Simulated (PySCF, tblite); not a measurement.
# C₅H₉NO₂: geometry, infrared bands and NMR shifts

What infrared bands and NMR shifts should C₅H₉NO₂ (`O=[N+]([O-])C1CCCC1`) show?

Programs: tblite 0.8.0 and PySCF 2.14.0, with density-fitted response routines of our own. Each step states its level of theory. These are calculated values for one molecule in the gas phase, unless marked as measured. Atoms are numbered from 0 throughout.

**Measured values to compare with.**

From Pretsch, Buehlmann, Badertscher, Structure Determination of Organic Compounds, 4th ed. (2009), for a solution: ¹³C shift of C3 against TMS 87 ppm; ¹³C shift of C4, C7 against TMS 32.6 ppm; ¹³C shift of C5, C6 against TMS 24.8 ppm.

How close the calculation comes is told below.

### 1 The starting structure

17 atoms, charge 0, multiplicity 1; geometry from: force field or distance geometry start.

Bonds of the start (Å): O0–N1 1.26, N1–O2 1.41, N1–C3 1.43, C3–C4 1.52, C4–C5 1.54, C5–C6 1.52, C6–C7 1.54, C7–C3 1.48, C3–H8 1.12, C4–H9 1.11, C4–H10 1.11, C5–H11 1.12, C5–H12 1.08, C6–H13 1.08, C6–H14 1.11, C7–H15 1.11, C7–H16 1.11.

### 2 Geometry optimisation with GFN2-xTB

Job settings and geometry (Å):

```
{"job": {"kind": "relax", "xc": "GFN2-xTB", "basis": "xTB"}, "charge": 0, "multiplicity": 1}
O      2.134500     1.573700    -0.789400
N      2.017400     0.482200    -0.174200
O      3.110400    -0.409200    -0.109300
C      0.781900     0.173500     0.472400
C      0.280600    -1.125000    -0.146000
C     -1.108200    -0.751100    -0.707700
C     -1.513000     0.218500     0.391900
C     -0.307000     1.167900     0.310100
H      0.910200    -0.033100     1.570200
H      0.077100    -1.893900     0.629900
H      0.931400    -1.503100    -0.955900
H     -0.954500    -0.172300    -1.651000
H     -1.754000    -1.611300    -0.818900
H     -2.466600     0.693500     0.236200
H     -1.413100    -0.316400     1.357200
H     -0.345100     1.944500     1.099800
H     -0.388900     1.573600    -0.725200
```

Started as:

```bash
OMP_NUM_THREADS=1 python probes_run.py task.json out
```

The driver reads the jobs from task.json and runs them one after another.

The log of the run:

```text
step      E/eV     max force
  0    -713.32495    7.218
  1    -714.43213    2.357
  2    -714.45840    4.475
  3    -714.57214    0.646
  4    -714.62239    0.530
  5    -714.69476    1.024
  6    -714.72351    0.813
  7    -714.74846    0.360
  8    -714.75970    0.327
  9    -714.77186    0.386
 10    -714.78568    0.397
 11    -714.80333    0.360
 12    -714.82259    0.420
 13    -714.84309    0.332
 14    -714.86221    0.347
 15    -714.87656    0.285
 16    -714.88557    0.224
 17    -714.89150    0.220
 18    -714.89637    0.199
 19    -714.90029    0.128
 20    -714.90296    0.097
 21    -714.90466    0.092
 22    -714.90586    0.095
 23    -714.90674    0.082
 24    -714.90736    0.053
 25    -714.90782    0.047
 26    -714.90825    0.052
 27    -714.90871    0.051
 28    -714.90913    0.043
 29    -714.90945    0.037
 30    -714.90971    0.041
 31    -714.90996    0.053
 32    -714.91025    0.050
 33    -714.91054    0.040
 34    -714.91076    0.033
 35    -714.91093    0.033
 36    -714.91108    0.030
 37    -714.91127    0.034
 38    -714.91154    0.043
 39    -714.91183    0.045
 40    -714.91211    0.042
 41    -714.91237    0.041
 42    -714.91267    0.043
 43    -714.91308    0.056
 44    -714.91360    0.058
 45    -714.91427    0.076
 46    -714.91522    0.086
 47    -714.91670    0.088
 48    -714.91876    0.120
 49    -714.92088    0.114
 50    -714.92333    0.119
 51    -714.92572    0.131
 52    -714.92796    0.174
 53    -714.93030    0.199
 54    -714.93381    0.151
 55    -714.93828    0.075
 56    -714.93960    0.073
 57    -714.94058    0.081
 58    -714.94140    0.086
 59    -714.94221    0.077
 60    -714.94328    0.052
 61    -714.94380    0.064
 62    -714.94448    0.069
 63    -714.94487    0.050
 64    -714.94517    0.033
 65    -714.94534    0.030
 66    -714.94547    0.025
 67    -714.94559    0.023
 68    -714.94572    0.024
 69    -714.94581    0.022
 70    -714.94589    0.021
 71    -714.94594    0.017
 72    -714.94599    0.015
 73    -714.94602    0.017
 74    -714.94605    0.013
 75    -714.94607    0.013
 76    -714.94610    0.014
 77    -714.94613    0.017
 78    -714.94619    0.022
 79    -714.94626    0.023
 80    -714.94633    0.024
 81    -714.94642    0.028
 82    -714.94657    0.042
 83    -714.94684    0.058
 84    -714.94725    0.072
 85    -714.94779    0.094
 86    -714.94779    0.272
 87    -714.94875    0.122
 88    -714.94955    0.058
 89    -714.95025    0.105
 90    -714.95101    0.197
 91    -714.95159    0.110
 92    -714.95234    0.115
 93    -714.95292    0.091
 94    -714.95332    0.102
 95    -714.95369    0.098
 96    -714.95392    0.038
 97    -714.95412    0.045
 98    -714.95426    0.030
 99    -714.95438    0.034
100    -714.95450    0.046
101    -714.95462    0.043
102    -714.95470    0.030
103    -714.95474    0.011
104    -714.95475    0.008
```

Along the way: (not every step is listed)

| step | energy from step 0 (eV) | largest force (eV/Å) |
| --- | --- | --- |
| 0 | 0.0000 | 7.2177 |
| 1 | -1.1072 | 2.3570 |
| 2 | -1.1335 | 4.4754 |
| 3 | -1.2472 | 0.6463 |
| 4 | -1.2974 | 0.5297 |
| 5 | -1.3698 | 1.0238 |
| 6 | -1.3986 | 0.8126 |
| 7 | -1.4235 | 0.3599 |
| 8 | -1.4348 | 0.3273 |
| 17 | -1.5666 | 0.2199 |
| 26 | -1.5833 | 0.0519 |
| 35 | -1.5860 | 0.0330 |
| 44 | -1.5887 | 0.0579 |
| 53 | -1.6054 | 0.1992 |
| 62 | -1.6195 | 0.0689 |
| 71 | -1.6210 | 0.0172 |
| 80 | -1.6214 | 0.0239 |
| 89 | -1.6253 | 0.1047 |
| 98 | -1.6293 | 0.0298 |
| 99 | -1.6294 | 0.0345 |
| 100 | -1.6296 | 0.0464 |
| 101 | -1.6297 | 0.0430 |
| 102 | -1.6298 | 0.0297 |
| 103 | -1.6298 | 0.0108 |
| 104 | -1.6298 | 0.0079 |

Distances of close pairs at the start and the end, largest changes first:

| bond | before (Å) | after (Å) | change (Å) |
| --- | --- | --- | --- |
| N1–O2 | 1.412 | 1.209 | -0.203 |
| N1–C3 | 1.428 | 1.482 | +0.054 |
| O0–N1 | 1.258 | 1.206 | -0.052 |
| C3–C7 | 1.484 | 1.533 | +0.050 |
| C3–H8 | 1.124 | 1.091 | -0.033 |
| C5–H11 | 1.117 | 1.090 | -0.027 |
| C7–H16 | 1.115 | 1.091 | -0.024 |
| C4–H9 | 1.111 | 1.090 | -0.021 |

The final coordinates are the input of the step that follows.

### 3 Harmonic vibrations with GFN2-xTB

Job settings and geometry (Å):

```
{"job": {"kind": "ir", "xc": "GFN2-xTB", "basis": "xTB"}, "charge": 0, "multiplicity": 1}
O      1.545007     1.157492    -1.413239
N      1.901891     0.518131    -0.454809
O      3.035085     0.154860    -0.243605
C      0.880586     0.084150     0.528239
C      0.259931    -1.219081    -0.012119
C     -1.005632    -0.753057    -0.724240
C     -1.535848     0.324094     0.216508
C     -0.273715     1.087465     0.634353
H      1.420572    -0.080268     1.462389
H      0.002246    -1.864783     0.827924
H      0.945593    -1.763259    -0.661223
H     -0.750943    -0.311226    -1.688124
H     -1.713356    -1.563632    -0.885457
H     -2.267236     0.973907    -0.258495
H     -2.001975    -0.140876     1.086460
H     -0.354637     1.500420     1.638136
H     -0.094569     1.907692    -0.062608
```

The log of the run:

```text
mode    cm-1     km/mol
  1      41.8      1.11
  2      60.1      1.04
  3     202.5      3.67
  4     294.8      2.51
  5     306.8      2.82
  6     435.4      3.05
  7     553.0      3.12
  8     654.6      4.07
  9     666.3     16.78
 10     734.3     18.35
 11     841.2     53.85
 12     848.0     20.29
 13     882.2      1.56
 14     961.1      2.27
 15     975.4      8.53
 16     979.5      9.05
 17     986.4      3.52
 18    1057.3      1.20
 19    1092.3      0.88
 20    1116.9      0.84
 21    1157.0      1.52
 22    1162.6      3.78
 23    1192.1      3.05
 24    1222.3      0.67
 25    1243.0      7.31
 26    1270.8      5.28
 27    1290.7      6.23
 28    1315.9      4.45
 29    1319.7      8.28
 30    1325.1      7.92
 31    1370.8    228.97
 32    1461.5      6.62
 33    1477.3      3.19
 34    1483.3      3.01
 35    1498.2      2.52
 36    1700.7    434.82
 37    2983.8      9.46
 38    2985.8      7.87
 39    2993.5      3.47
 40    2998.8      1.50
 41    3008.7     58.24
 42    3010.7     17.16
 43    3023.4     34.58
 44    3025.2     45.15
 45    3031.7     37.57
```

Which atoms move in the most intense modes:

| cm⁻¹ | km/mol | atoms |
| --- | --- | --- |
| 841 | 53.9 | N1 17 %, O0 14 %, O2 12 %, H9 12 % |
| 848 | 20.3 | C7 21 %, H15 17 % |
| 1371 | 229.0 | N1 42 %, O2 27 %, O0 23 % |
| 1701 | 434.8 | N1 66 %, O0 17 %, O2 16 % |
| 3009 | 58.2 | H11 55 %, H9 11 %, H14 10 % |
| 3023 | 34.6 | H15 82 % |
| 3025 | 45.1 | H12 78 % |
| 3032 | 37.6 | H13 82 % |

### 4 Nuclear shieldings: PBE0/pcSseg-1

The job, as its differences from that of step 3:

```diff
@@ -1,2 +1,2 @@
-{"job": {"kind": "ir", "xc": "GFN2-xTB", "basis": "xTB"}, "charge": 0, "multiplicity": 1}
+{"job": {"kind": "nmr", "xc": "PBE0", "basis": "pcSseg-1"}, "charge": 0, "multiplicity": 1}
 O      1.545007     1.157492    -1.413239
```

With the program's defaults for keys left out, this is: GIAO PBE0/pcSseg-1 NMR shielding, non-relativistic, gas phase.

The log of the run:

```text
coarse grid: 14248 points
cycle   1  E = -400.2612564846  dE =  1.561e+00  |g| = 1.151e+00  |ddm| = 3.724e+00
cycle   2  E = -399.7883669584  dE =  4.729e-01  |g| = 2.084e+00  |ddm| = 1.784e+00
cycle   3  E = -400.4994340887  dE = -7.111e-01  |g| = 1.087e-01  |ddm| = 1.168e+00
cycle   4  E = -400.5007195502  dE = -1.285e-03  |g| = 8.218e-02  |ddm| = 1.499e-01
cycle   5  E = -400.5021604666  dE = -1.441e-03  |g| = 2.400e-02  |ddm| = 7.644e-02
cycle   6  E = -400.5022378823  dE = -7.742e-05  |g| = 1.318e-02  |ddm| = 2.297e-02
cycle   7  E = -400.5022697604  dE = -3.188e-05  |g| = 1.895e-03  |ddm| = 9.332e-03
cycle   8  E = -400.5022704489  dE = -6.885e-07  |g| = 3.749e-04  |ddm| = 2.033e-03
final grid: 137800 points
cycle   9  E = -400.5704334304  dE = -2.770e-05  |g| = 1.412e-02  |ddm| = 3.232e-02
cycle  10  E = -400.5703672675  dE =  6.616e-05  |g| = 2.384e-02  |ddm| = 2.484e-02
cycle  11  E = -400.5704712463  dE = -1.040e-04  |g| = 2.141e-03  |ddm| = 1.544e-02
cycle  12  E = -400.5704721186  dE = -8.723e-07  |g| = 6.482e-04  |ddm| = 1.705e-03
cycle  13  E = -400.5704721695  dE = -5.087e-08  |g| = 3.862e-04  |ddm| = 6.496e-04
cycle  14  E = -400.5704721978  dE = -2.829e-08  |g| = 4.516e-05  |ddm| = 2.802e-04
cycle  15  E = -400.5704721982  dE = -3.918e-10  |g| = 1.316e-05  |ddm| = 5.174e-05
converged SCF energy = -400.5704721982

GIAO shielding tensors (ppm)
atom      isotropic    diamagn.    paramagn.     s11        s22        s33       span
  0 O     -299.145     398.248    -697.392   -678.447   -424.558    205.571    884.019
  1 N     -160.017     312.472    -472.488   -274.302   -263.882     58.134    332.435
  2 O     -339.253     396.967    -736.220   -727.523   -434.020    143.784    871.308
  3 C      102.218     251.333    -149.115     74.710     87.046    144.897     70.187
  4 C      144.597     246.228    -101.631    116.064    153.818    163.909     47.846
  5 C      158.021     247.239     -89.218    135.316    167.598    171.149     35.833
  6 C      156.279     247.894     -91.615    129.735    164.345    174.759     45.024
  7 C      153.938     246.939     -93.001    129.617    157.553    174.644     45.027
  8 H       26.881      31.663      -4.781     23.573     25.881     31.190      7.616
  9 H       29.721      30.554      -0.833     24.839     28.033     36.291     11.453
 10 H       29.534      29.910      -0.376     25.270     27.690     35.641     10.371
 11 H       29.835      30.102      -0.267     26.469     26.897     36.137      9.668
 12 H       30.040      29.361       0.679     25.374     27.044     37.702     12.328
 13 H       29.636      29.216       0.420     25.190     26.839     36.880     11.691
 14 H       30.278      30.254       0.024     25.680     27.897     37.257     11.577
 15 H       29.660      29.668      -0.008     24.668     27.658     36.653     11.985
 16 H       28.910      29.727      -0.818     25.510     26.260     34.959      9.449
```

Wall time 29 s (1 thread, shared host).

The references, computed at this level on geometries of the same kind, shield at (ppm): ¹H TMS 31.72, ¹³C TMS 186.9, ¹⁵N NH3 267.7, ¹⁷O H2O 336.1. Their shielding less the atom's gives the shift. The references are single molecules in the gas phase, so shifts against H2O, NH3, PH3, H3PO4 or CFCl3 are not on the usual liquid scales and can be off by tens of ppm. Atoms listed in one row are averaged.

| atoms | environment | σ (ppm) | δ (ppm) | δ scaled to CDCl3 | measured |
| --- | --- | --- | --- | --- | --- |
| C3 | sp3 CH bonded to N | 102.2 | 84.7 | 80.8 | 87.0 |
| C4, C7 | sp3 CH2 in a ring | 149.3 | 37.7 | 34.8 | 32.6 |
| C5, C6 | sp3 CH2 in a ring | 157.2 | 29.8 | 27.1 | 24.8 |
| H8 | hydrogen on an sp3 CH bonded to N | 26.88 | 4.84 | 4.66 | – |
| H10, H16 | hydrogen on an sp3 CH2 in a ring | 29.22 | 2.50 | 2.46 | – |
| H9, H15 | hydrogen on an sp3 CH2 in a ring | 29.69 | 2.03 | 2.02 | – |
| H11, H13 | hydrogen on an sp3 CH2 in a ring | 29.74 | 1.98 | 1.97 | – |
| H12, H14 | hydrogen on an sp3 CH2 in a ring | 30.16 | 1.56 | 1.57 | – |
| O2 | oxygen bonded to N | -339.3 | 675.3 | – | – |
| O0 | oxygen bonded to N | -299.1 | 635.2 | – | – |
| N1 | nitro nitrogen | -160.0 | 427.7 | – | – |

The scaled column applies a straight-line fit of computed shieldings to shifts measured in CDCl3 (root-mean-square error 0.16 ppm for H, 1.9 ppm for C).

Sources of the measured values: solution, not stated per compound (mostly CDCl3 or CCl4); Pretsch, Buehlmann, Badertscher, Structure Determination of Organic Compounds, 4th ed. (2009), against TMS.

The run also stored atomic charges by several schemes (e):

| atoms | Mulliken | IAO | Hirshfeld | ESP fit |
| --- | --- | --- | --- | --- |
| O0 | -0.32 | -0.39 | -0.17 | -0.37 |
| N1 | 0.31 | 0.57 | 0.25 | 0.60 |
| O2 | -0.31 | -0.39 | -0.20 | -0.41 |
| C3 | -0.16 | -0.07 | 0.02 | 0.05 |
| C4, C7 | -0.14 | -0.27 | -0.07 | -0.12 |
| C5, C6 | -0.23 | -0.26 | -0.07 | -0.05 |

Mayer bond orders: O0–N1 1.59, N1–O2 1.59, N1–C3 0.77, C3–C4 0.99, C4–C5 1.01, C5–C6 1.03, C6–C7 1.03, C7–C3 0.98.

Ring of atoms C3, C4, C5, C6, C7: NICS(0) -5.3, NICS(1) -4.1, NICS(1)zz -5.2 ppm (means of both faces).

### 5 Summary of results

| quantity | value |
| --- | --- |
| strongest single infrared mode (GFN2-xTB) | 1701 cm⁻¹, 435 km/mol |
| zero-point energy (GFN2-xTB) | 89.0 kcal/mol |
| ¹³C shifts against TMS (PBE0/pcSseg-1, means over atoms taken as alike) | 84.7, 37.7, 29.8 ppm |
| ¹H shifts against TMS (PBE0/pcSseg-1, means over atoms taken as alike) | 4.84, 2.50, 2.03, 1.98, 1.56 ppm |
| ¹⁷O shifts against H2O (PBE0/pcSseg-1) | 675.3, 635.2 ppm |
| ¹⁵N shifts against NH3 (PBE0/pcSseg-1) | 427.7 ppm |
| measured, and computed on the same scale | C3 δ 87.0, 84.7; C4 δ 32.6, 37.7; C5 δ 24.8, 29.8 ppm |

In words: The optimisation took 104 steps and gained 1.630 eV; among the close pairs (by a distance rule), N1–O2 changed most, from 1.412 to 1.209 Å. All 45 modes are real, so the xTB geometry is a minimum. The strongest single mode, at 1701 cm⁻¹, moves mainly N1. GFN2-xTB is a fitted tight-binding method: band positions and strengths are rough. Its intensities can rank the bands wrongly. The most deshielded hydrogen is H8 (hydrogen on an sp3 CH bonded to N), at 4.84 ppm: its carbon carries N, which withdraws density. Against the measured ¹³C shifts the unscaled results are off by 4.1 ppm on average (signed mean +2.6, 3 signals). Vibration, temperature and solvent are missing from the calculation, and it holds one conformer, so part of the miss against the measured shifts is not the functional's.
